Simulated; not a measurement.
**CH3AlSe: single points with varied inputs**

How do the results and run time of CH3AlSe respond when the settings are drawn wide?

Method: the settings change from run to run; program: unnamed code, Gaussian basis.

### Step 1. The geometry

An earlier PBE0-D4 in a triple-zeta def2 set relaxation fixed the geometry.

6 atoms, charge 0, spin multiplicity 1.

Atoms are counted from 1 here; the program's logs count them from 0.

Bond lengths: C1–Al2 1.915 Å, C1–Se3 2.069 Å, C1–H4 1.087 Å, C1–H5 1.087 Å, Al2–Se3 2.242 Å, Al2–H6 1.569 Å. Angles: Al2–C1–Se3 68.4°, Al2–C1–H4 122.8°, Al2–C1–H5 122.8°, Se3–C1–H4 109.8°, Se3–C1–H5 109.8°, H4–C1–H5 111.6°, C1–Al2–Se3 59.1°, C1–Al2–H6 151.8°, Se3–Al2–H6 149.1°, C1–Se3–Al2 52.6°.

### Step 2. wB97/6-31G*

This run has atoms shaken by 0.08 Å.

in.yaml

```yaml
crystal:
  periodic: [false, false, false]
  atoms:
    - {symbol: C, position_ang: [-0.146120, -0.128081, -0.840142]}
    - {symbol: Al, position_ang: [0.297546, 0.438415, 0.907031]}
    - {symbol: Se, position_ang: [0.464350, -1.572586, 0.205494]}
    - {symbol: H, position_ang: [-1.268858, -0.284938, -1.021702]}
    - {symbol: H, position_ang: [0.446774, 0.109507, -1.599960]}
    - {symbol: H, position_ang: [0.498896, 1.316315, 2.067860]}
basis:
  gaussian: {orbitals: "6-31G*"}
hamiltonian: {xc: {name: wB97}}
output: {forces: true}
```

On the command line:

```console
$ dft run in.yaml --threads 2 --pin off --events-out ev --progress --plain --max-ram 4352MiB
```

The log of the run, shortened:

```text
Functional definition: wB97
  name "wB97"
  cite "Chai & Head-Gordon, J. Chem. Phys. 128, 084106 (2008) doi:10.1063/1.2834918"
  cite "Becke, J. Chem. Phys. 107, 8554 (1997) doi:10.1063/1.475007"
[...]
  # The coefficients of nought are those of the uniform gas.
[...]
      + integral(e_c_pw_opposite_spin*poly(b97_u_opposite, 1, cos1, cos2, cos3, cos4))
871 factors; their error is unknown
255 factors; integrals over basis functions are off by at most 3.1e-5 eV
[...]
mean field -73026.62578250 eV, -2683.6789982821 hartree, gradient 1.0e-5 eV, S^2 0.000000; 0 other end points of the search recorded, 0 dependent functions left out
[...]
reference -73026.62577238 eV, -2683.6789979100 hartree; 28, 28 occupied and 47, 47 virtual orbitals, 871 factors
Total energy: -73026.62577238 eV, -2683.6789979100 hartree
Atom 0 at    -0.146120    -0.128081    -0.840142 Å, force    -5.384725     0.486715     2.129288 eV/Å
Atom 1 at     0.297546     0.438415     0.907031 Å, force    -0.103716     0.560803     0.000659 eV/Å
Atom 2 at     0.464350    -1.572586     0.205494 Å, force     1.249181    -3.748331     0.898883 eV/Å
Atom 3 at    -1.268858    -0.284938    -1.021702 Å, force     1.781106     0.556641    -0.469745 eV/Å
Atom 4 at     0.446774     0.109507    -1.599960 Å, force     2.268518     0.927205    -3.906603 eV/Å
Atom 5 at     0.498896     1.316315     2.067860 Å, force     0.189636     1.216967     1.347516 eV/Å
Dipole moment:    -0.076393     0.505924     0.098408 e Å
```

Wall time 3.3 s (2 threads of Arm Neoverse V1, shared host).

Largest force 5.811 eV/Å, dipole 2.50 D.

### Step 3. rPW86-PBE/def2-SVPD

This run has multiplicity 3, a point charge of -1.00 e beside it.

in.yaml

```yaml
crystal:
  periodic: [false, false, false]
  atoms:
    - {symbol: C, position_ang: [-0.227686, -0.087816, -0.781809]}
    - {symbol: Al, position_ang: [0.242398, 0.419069, 1.004567]}
    - {symbol: Se, position_ang: [0.476865, -1.699227, 0.308613]}
    - {symbol: H, position_ang: [-1.253080, -0.271744, -1.090942]}
    - {symbol: H, position_ang: [0.421033, 0.091988, -1.634821]}
    - {symbol: H, position_ang: [0.382568, 1.483729, 2.148192]}
basis:
  gaussian: {orbitals: def2-SVPD, point_charges: [{charge: -1.00, position_ang: [5.414, 0.848, 0.797]}]}
magnetization: {spin_polarized: true, initial_magnetization: 2}
hamiltonian: {xc: {name: rPW86-PBE}}
output: {forces: true}
```

The command is unchanged.

The log of the run, shortened:

```text
Functional definition: rPW86-PBE
  name "rPW86-PBE"
  cite "Murray, Lee & Langreth, J. Chem. Theory Comput. 5, 2754 (2009) doi:10.1021/ct900365q"
  cite "Perdew, Burke & Ernzerhof, Phys. Rev. Lett. 77, 3865 (1996) doi:10.1103/PhysRevLett.77.3865"
  parent pbe
[...]
1041 factors; their error is unknown
[...]
mean field -73050.50415030 eV, -2684.5565121133 hartree, gradient 3.4e-6 eV, S^2 2.002735; 10 other end points of the search recorded, 0 dependent functions left out
[...]
reference -73050.50428677 eV, -2684.5565171287 hartree; 29, 27 occupied and 80, 82 virtual orbitals, 1041 factors
Total energy: -73050.50428677 eV, -2684.5565171287 hartree
Atom 0 at    -0.227686    -0.087816    -0.781809 Å, force    -0.160156    -0.099998    -0.030605 eV/Å
Atom 1 at     0.242398     0.419069     1.004567 Å, force    -1.237069     2.749515     2.010526 eV/Å
Atom 2 at     0.476865    -1.699227     0.308613 Å, force     0.382147    -2.841191    -0.976826 eV/Å
Atom 3 at    -1.253080    -0.271744    -1.090942 Å, force    -0.309917    -0.490681    -0.229123 eV/Å
Atom 4 at     0.421033     0.091988    -1.634821 Å, force     0.657270     0.445361    -0.638977 eV/Å
Atom 5 at     0.382568     1.483729     2.148192 Å, force     0.776525     0.272085    -0.105279 eV/Å
Dipole moment:     0.571226    -0.081447    -0.298130 e Å
```

It took 20 s on 2 threads of Arm Neoverse V1, shared host.

Largest force 3.624 eV/Å, dipole 3.12 D, ⟨S²⟩ 2.003.

### Step 4. PBEsol/cc-pVDZ

Options: relativity set to none.

in.yaml, as its differences from that of step 3:

```diff
@@ -10,5 +10,4 @@
 basis:
-  gaussian: {orbitals: def2-SVPD, point_charges: [{charge: -1.00, position_ang: [5.414, 0.848, 0.797]}]}
-magnetization: {spin_polarized: true, initial_magnetization: 2}
-hamiltonian: {xc: {name: rPW86-PBE}}
+  gaussian: {orbitals: cc-pVDZ}
+hamiltonian: {xc: {name: PBEsol}, pseudopotentials: {relativity: none}}
 output: {forces: true}
```

Launched as before.

The log of the run, shortened:

```text
Functional definition: PBEsol
  name "PBEsol"
  cite "Perdew et al., Phys. Rev. Lett. 100, 136406 (2008) doi:10.1103/PhysRevLett.100.136406"
  cite "Perdew, Burke & Ernzerhof, Phys. Rev. Lett. 77, 3865 (1996) doi:10.1103/PhysRevLett.77.3865"
  parent pbesol
[...]
991 factors; their error is unknown
[...]
mean field -72954.43527661 eV, -2681.0260461232 hartree, gradient 2.8e-5 eV, S^2 0.000000; 0 other end points of the search recorded, 0 dependent functions left out
[...]
reference -72954.43531299 eV, -2681.0260474599 hartree; 28, 28 occupied and 46, 46 virtual orbitals, 991 factors
Total energy: -72954.43531299 eV, -2681.0260474599 hartree
Atom 0 at    -0.227686    -0.087816    -0.781809 Å, force     0.095455    -0.056383     0.257016 eV/Å
Atom 1 at     0.242398     0.419069     1.004567 Å, force     0.020259     0.354883     0.298787 eV/Å
Atom 2 at     0.476865    -1.699227     0.308613 Å, force     0.099060    -0.526179    -0.046207 eV/Å
Atom 3 at    -1.253080    -0.271744    -1.090942 Å, force    -0.696580    -0.107034    -0.189279 eV/Å
Atom 4 at     0.421033     0.091988    -1.634821 Å, force     0.445753     0.141796    -0.560627 eV/Å
Atom 5 at     0.382568     1.483729     2.148192 Å, force     0.036053     0.192917     0.240311 eV/Å
Dipole moment:    -0.066691     0.367488     0.040769 e Å
```

It took 1.1 s on 2 threads of Arm Neoverse V1, shared host.

Largest force 0.730 eV/Å, dipole 1.80 D.

### Step 5. PBE/6-31G*

Options: charge +1, multiplicity 2, density fitting with def2-universal-jkfit, a point charge of -1.00 e beside it.

in.yaml, as its differences from that of step 4:

```diff
@@ -10,4 +10,6 @@
 basis:
-  gaussian: {orbitals: cc-pVDZ}
-hamiltonian: {xc: {name: PBEsol}, pseudopotentials: {relativity: none}}
+  gaussian: {orbitals: "6-31G*", fitting: {mean_field: def2-universal-jkfit}, point_charges: [{charge: -1.00, position_ang: [4.878, -0.682, -0.824]}]}
+total_charge: 1
+magnetization: {spin_polarized: true, initial_magnetization: 1}
+hamiltonian: {xc: {name: PBE}}
 output: {forces: true}
```

The command is unchanged.

The log of the run, shortened:

```text
Functional definition: PBE
  name "PBE"
  cite "Perdew, Burke & Ernzerhof, Phys. Rev. Lett. 77, 3865 (1996) doi:10.1103/PhysRevLett.77.3865"
  parent pbe
[...]
523 factors; integrals over basis functions are off by at most 8.7e-2 eV
[...]
mean field -73003.20218154 eV, -2682.8181968241 hartree, gradient 5.2e-6 eV, S^2 0.752746; 4 other end points of the search recorded, 0 dependent functions left out
[...]
reference -73003.20221908 eV, -2682.8181982034 hartree; 28, 27 occupied and 47, 48 virtual orbitals, 523 factors
Total energy: -73003.20221908 eV, -2682.8181982034 hartree
Atom 0 at    -0.227686    -0.087816    -0.781809 Å, force     0.026867    -0.029856     0.931059 eV/Å
Atom 1 at     0.242398     0.419069     1.004567 Å, force     0.306915     2.528083     0.567772 eV/Å
Atom 2 at     0.476865    -1.699227     0.308613 Å, force     0.279373    -2.110925    -1.032547 eV/Å
Atom 3 at    -1.253080    -0.271744    -1.090942 Å, force    -0.441920    -0.371089    -0.318753 eV/Å
Atom 4 at     0.421033     0.091988    -1.634821 Å, force     0.486699     0.037550    -0.460269 eV/Å
Atom 5 at     0.382568     1.483729     2.148192 Å, force    -0.034832    -0.079668     0.148113 eV/Å
Dipole moment:     0.103522     0.468107     0.014692 e Å
```

Run time: 2.8 s. Hardware: 2 threads of Arm Neoverse V1, shared host.

Largest force 2.609 eV/Å, ⟨S²⟩ 0.753.

### Step 6. PBE0-DH/aug-cc-pVTZ

Set apart from the defaults: charge -1, multiplicity 2, atoms shaken by 0.03 Å, density fitting with cc-pVTZ-jkfit, finite nuclei, the search for lower states set to off.

in.yaml

```yaml
crystal:
  periodic: [false, false, false]
  atoms:
    - {symbol: C, position_ang: [-0.209373, -0.089638, -0.803587]}
    - {symbol: Al, position_ang: [0.194619, 0.406980, 0.970436]}
    - {symbol: Se, position_ang: [0.490624, -1.726281, 0.349318]}
    - {symbol: H, position_ang: [-1.243430, -0.266256, -1.145604]}
    - {symbol: H, position_ang: [0.384024, 0.073545, -1.648537]}
    - {symbol: H, position_ang: [0.389263, 1.460752, 2.120459]}
basis:
  gaussian: {orbitals: aug-cc-pVTZ, fitting: {mean_field: cc-pVTZ-jkfit}, nuclear_model: gaussian}
total_charge: -1
magnetization: {spin_polarized: true, initial_magnetization: 1}
hamiltonian: {xc: {name: PBE0-DH}}
scf: {lower_state_search: off}
```

Same command.

The log of the run, shortened:

```text
Functional definition: PBE0-DH
  name "PBE0-DH"
  cite "Brémond & Adamo, J. Chem. Phys. 135, 024106 (2011) doi:10.1063/1.3604569"
  cite "Perdew, Burke & Ernzerhof, Phys. Rev. Lett. 77, 3865 (1996) doi:10.1103/PhysRevLett.77.3865"
[...]
497 factors; integrals over basis functions are off by at most 7.2e-1 eV
[...]
mean field -73016.41699246 eV, -2683.3038321679 hartree, gradient 1.5e-6 eV, S^2 0.753915; 0 other end points of the search recorded, 0 dependent functions left out
15 core orbitals not correlated: weight in the atoms' cores, before any rotation towards them, 1.000 or more for the frozen orbitals, at most 0.000 for the correlated occupied ones
reference -73016.41702721 eV, -2683.3038334449 hartree; 14, 13 occupied and 195, 196 virtual orbitals, 497 factors
second order -16.54802895 eV of doubles, -0.00000000 eV of singles
Total energy: -73018.48553083 eV, -2683.3798495508 hartree
Checks for a lower state left out: stability, starts, cluster_reference, orbital_swaps, neighbouring_geometries, increment
```

Run time: 12 s. Hardware: 2 threads of Arm Neoverse V1, shared host; peak memory 0.45 GiB.

⟨S²⟩ 0.754.

### Step 7. SPW92/cc-pVDZ

This run has atoms shaken by 0.03 Å, density fitting with def2-universal-jkfit, high accuracy.

in.yaml

```yaml
crystal:
  periodic: [false, false, false]
  atoms:
    - {symbol: C, position_ang: [-0.212785, -0.080229, -0.762217]}
    - {symbol: Al, position_ang: [0.253017, 0.442839, 1.011027]}
    - {symbol: Se, position_ang: [0.492931, -1.776171, 0.361841]}
    - {symbol: H, position_ang: [-1.267863, -0.266733, -1.093833]}
    - {symbol: H, position_ang: [0.403283, 0.121857, -1.617381]}
    - {symbol: H, position_ang: [0.347389, 1.509789, 2.155473]}
basis:
  gaussian: {orbitals: cc-pVDZ, fitting: {mean_field: def2-universal-jkfit}}
hamiltonian: {xc: {name: SPW92}}
accuracy: high
```

Launched as before.

The log of the run:

```text
Functional definition: SPW92
  name "SPW92"
  cite "Dirac, Proc. Camb. Phil. Soc. 26, 376 (1930) doi:10.1017/S0305004100016108"
  cite "Slater, Phys. Rev. 81, 385 (1951) doi:10.1103/PhysRev.81.385"
  cite "Perdew & Wang, Phys. Rev. B 45, 13244 (1992) doi:10.1103/PhysRevB.45.13244"
  exchange = slater_x
  correlation = pw_c
523 factors; integrals over basis functions are off by at most 3.6e-1 eV
mean field evaluation 1: about -72889.5569 eV, gradient 6.0e1 eV
mean field evaluation 2: about -72853.7914 eV, gradient 1.1e2 eV
mean field evaluation 4: about -72898.2208 eV, gradient 1.4e1 eV
mean field evaluation 8: about -72899.0205 eV, gradient 2.0e-1 eV
mean field evaluation 16: about -72899.0207 eV, gradient 3.7e-6 eV
mean field -72899.02069703 eV, -2678.9895978851 hartree, gradient 9.0e-9 eV, S^2 0.000000; 0 other end points of the search recorded, 0 dependent functions left out
reference -72899.02070018 eV, -2678.9895980005 hartree; 28, 28 occupied and 46, 46 virtual orbitals, 523 factors
Total energy: -72899.02070018 eV, -2678.9895980005 hartree
```

Wall time 1.1 s (2 threads of Arm Neoverse V1, shared host).

### Step 8. wB97/def2-TZVPD

in.yaml

```yaml
crystal:
  periodic: [false, false, false]
  atoms:
    - {symbol: C, position_ang: [-0.227686, -0.087816, -0.781809]}
    - {symbol: Al, position_ang: [0.242398, 0.419069, 1.004567]}
    - {symbol: Se, position_ang: [0.476865, -1.699227, 0.308613]}
    - {symbol: H, position_ang: [-1.253080, -0.271744, -1.090942]}
    - {symbol: H, position_ang: [0.421033, 0.091988, -1.634821]}
    - {symbol: H, position_ang: [0.382568, 1.483729, 2.148192]}
basis:
  gaussian: {orbitals: def2-TZVPD}
hamiltonian: {xc: {name: wB97}}
```

Same command.

The log of the run, shortened:

```text
Functional definition: wB97
  name "wB97"
  cite "Chai & Head-Gordon, J. Chem. Phys. 128, 084106 (2008) doi:10.1063/1.2834918"
  cite "Becke, J. Chem. Phys. 107, 8554 (1997) doi:10.1063/1.475007"
[...]
  # The coefficients of nought are those of the uniform gas.
[...]
      + integral(e_c_pw_opposite_spin*poly(b97_u_opposite, 1, cos1, cos2, cos3, cos4))
1014 factors; their error is unknown
421 factors; integrals over basis functions are off by at most 8.2e-5 eV
[...]
mean field -73036.42176527 eV, -2684.0389940091 hartree, gradient 3.6e-5 eV, S^2 0.000000; 0 other end points of the search recorded, 0 dependent functions left out
reference -73036.42175193 eV, -2684.0389935187 hartree; 28, 28 occupied and 136, 136 virtual orbitals, 1014 factors
Total energy: -73036.42175193 eV, -2684.0389935187 hartree
```

Run time: 7.5 s. Hardware: 2 threads of Arm Neoverse V1, shared host.

### Step 9. wB97M-V/6-31G*

Set apart from the defaults: multiplicity 3, atoms shaken by 0.15 Å.

in.yaml

```yaml
crystal:
  periodic: [false, false, false]
  atoms:
    - {symbol: C, position_ang: [-0.337221, 0.178286, -0.943700]}
    - {symbol: Al, position_ang: [0.457183, 0.249799, 1.052859]}
    - {symbol: Se, position_ang: [0.637334, -1.607165, 0.366010]}
    - {symbol: H, position_ang: [-1.039525, -0.230463, -1.073259]}
    - {symbol: H, position_ang: [0.371150, 0.334721, -1.545891]}
    - {symbol: H, position_ang: [0.222958, 1.598064, 2.089560]}
basis:
  gaussian: {orbitals: "6-31G*"}
magnetization: {spin_polarized: true, initial_magnetization: 2}
hamiltonian: {xc: {name: wB97M-V}}
output: {forces: true}
```

The command is unchanged.

The log of the run, shortened:

```text
Functional definition: wB97M-V
  name "wB97M-V"
  cite "Mardirossian & Head-Gordon, J. Chem. Phys. 144, 214110 (2016) doi:10.1063/1.4952647"
  cite "Becke, J. Chem. Phys. 107, 8554 (1997) doi:10.1063/1.475007"
  cite "Vydrov & Van Voorhis, J. Chem. Phys. 133, 244103 (2010) doi:10.1063/1.3521275"
  # Of w^i u^j: cxij and so on, Table III.
[...]
  gx(w, u) = 1 - cx + cx01*u + cx10*w
  gss(w, u) = css00 + css04*u^4 + css10*w + css20*w^2 + css43*w^4*u^3
  gos(w, u) = cos00 + cos10*w + (cos20 + cos21*u)*w^2 + (cos60 + cos61*u)*w^6
[...]
      + integral(e_c_pw_mod_opposite_spin*gos(b97_w_opposite, b97_u_opposite)) + vv10(b, c)
735 factors; integrals over basis functions are off by at most 7.7e-4 eV
181 factors; integrals over basis functions are off by at most 4.7e-6 eV
[...]
mean field -73012.27286074 eV, -2683.1515381363 hartree, gradient 5.2e-5 eV, S^2 2.008937; 2 other end points of the search recorded, 0 dependent functions left out
[...]
reference -73012.27290407 eV, -2683.1515397287 hartree; 29, 27 occupied and 46, 48 virtual orbitals, 735 factors
Total energy: -73012.27290407 eV, -2683.1515397287 hartree
Atom 0 at    -0.337221     0.178286    -0.943700 Å, force    12.299689    10.345558     7.817508 eV/Å
Atom 1 at     0.457183     0.249799     1.052859 Å, force    -1.367354     5.949991     2.061764 eV/Å
Atom 2 at     0.637334    -1.607165     0.366010 Å, force     1.759239    -6.852206     0.137214 eV/Å
Atom 3 at    -1.039525    -0.230463    -1.073259 Å, force   -18.308080    -9.997465    -3.732763 eV/Å
Atom 4 at     0.371150     0.334721    -1.545891 Å, force     5.198488     1.827354    -5.328065 eV/Å
Atom 5 at     0.222958     1.598064     2.089560 Å, force     0.418018    -1.273233    -0.955657 eV/Å
Dipole moment:     0.041864     0.369450     0.061476 e Å
```

It took 14 s on 2 threads of Arm Neoverse V1, shared host.

Largest force 21.191 eV/Å, dipole 1.81 D, ⟨S²⟩ 2.009.

### Step 10. revPBE/6-31G*

Set apart from the defaults: coordinates scaled by 1.25, relativity set to none.

in.yaml

```yaml
crystal:
  periodic: [false, false, false]
  atoms:
    - {symbol: C, position_ang: [-0.284608, -0.109770, -0.977262]}
    - {symbol: Al, position_ang: [0.302998, 0.523836, 1.255708]}
    - {symbol: Se, position_ang: [0.596082, -2.124034, 0.385766]}
    - {symbol: H, position_ang: [-1.566349, -0.339680, -1.363678]}
    - {symbol: H, position_ang: [0.526291, 0.114985, -2.043526]}
    - {symbol: H, position_ang: [0.478211, 1.854661, 2.685240]}
basis:
  gaussian: {orbitals: "6-31G*"}
hamiltonian: {xc: {name: revPBE}, pseudopotentials: {relativity: none}}
output: {forces: true}
```

Launched as before.

The log of the run, shortened:

```text
Functional definition: revPBE
  name "revPBE"
  cite "Zhang & Yang, Phys. Rev. Lett. 80, 890 (1998) doi:10.1103/PhysRevLett.80.890"
  cite "Perdew, Burke & Ernzerhof, Phys. Rev. Lett. 77, 3865 (1996) doi:10.1103/PhysRevLett.77.3865"
[...]
871 factors; their error is unknown
[...]
mean field -73012.71545143 eV, -2683.1678030442 hartree, gradient 1.2e-5 eV, S^2 0.000000; 1 other end points of the search recorded, 0 dependent functions left out
[...]
reference -73012.71549808 eV, -2683.1678047585 hartree; 28, 28 occupied and 47, 47 virtual orbitals, 871 factors
Total energy: -73012.71549808 eV, -2683.1678047585 hartree
Atom 0 at    -0.284608    -0.109770    -0.977262 Å, force    -0.341573    -0.106951    -1.122616 eV/Å
Atom 1 at     0.302998     0.523836     1.255708 Å, force    -0.175408    -1.524946    -1.561827 eV/Å
Atom 2 at     0.596082    -2.124034     0.385766 Å, force    -0.771552     3.418238    -0.086877 eV/Å
Atom 3 at    -1.566349    -0.339680    -1.363678 Å, force     3.949865     0.555857     1.169444 eV/Å
Atom 4 at     0.526291     0.114985    -2.043526 Å, force    -2.453445    -0.835065     3.249794 eV/Å
Atom 5 at     0.478211     1.854661     2.685240 Å, force    -0.207886    -1.507132    -1.647919 eV/Å
Dipole moment:    -0.107723     0.620447     0.083700 e Å
```

It took 1.4 s on 2 threads of Arm Neoverse V1, shared host.

Largest force 4.157 eV/Å, dipole 3.05 D.

### Step 11. All runs side by side

| level | charge | multiplicity | geometry | functions | energy (eV) | time |
| --- | --- | --- | --- | --- | --- | --- |
| wB97/6-31G* | 0 | 1 | shaken | 75 | -73026.626 | 3.3 s |
| rPW86-PBE/def2-SVPD | 0 | 3 | relaxed, point charge | 109 | -73050.504 | 20 s |
| PBEsol/cc-pVDZ | 0 | 1 | relaxed | 74 | -72954.435 | 1.1 s |
| PBE/6-31G* | 1 | 2 | relaxed, point charge | 75 | -73003.202 | 2.8 s |
| PBE0-DH/aug-cc-pVTZ | -1 | 2 | shaken | 224 | -73018.486 | 12 s |
| SPW92/cc-pVDZ | 0 | 1 | shaken | 74 | -72899.021 | 1.1 s |
| wB97/def2-TZVPD | 0 | 1 | relaxed | 164 | -73036.422 | 7.5 s |
| wB97M-V/6-31G* | 0 | 3 | shaken | 75 | -73012.273 | 14 s |
| revPBE/6-31G* | 0 | 1 | scaled | 75 | -73012.715 | 1.4 s |

### Step 12. Results

| quantity | value |
| --- | --- |
| runs | 9 |
| quickest | PBEsol/cc-pVDZ, 1.1 s |
| slowest | rPW86-PBE/def2-SVPD, 20 s |
| spread of total energies, same state and geometry | 82.0 eV |

In words: Run time spans a factor of 18, from PBEsol/cc-pVDZ to rPW86-PBE/def2-SVPD. The jobs differ in tasks and options as well as level. At the PBE0-D4/def2-TZVP geometry and in the same state, runs without warnings or point charges leave forces up to 0.73 eV/Å (PBEsol/cc-pVDZ), against 5.8 eV/Å where the atoms were moved.
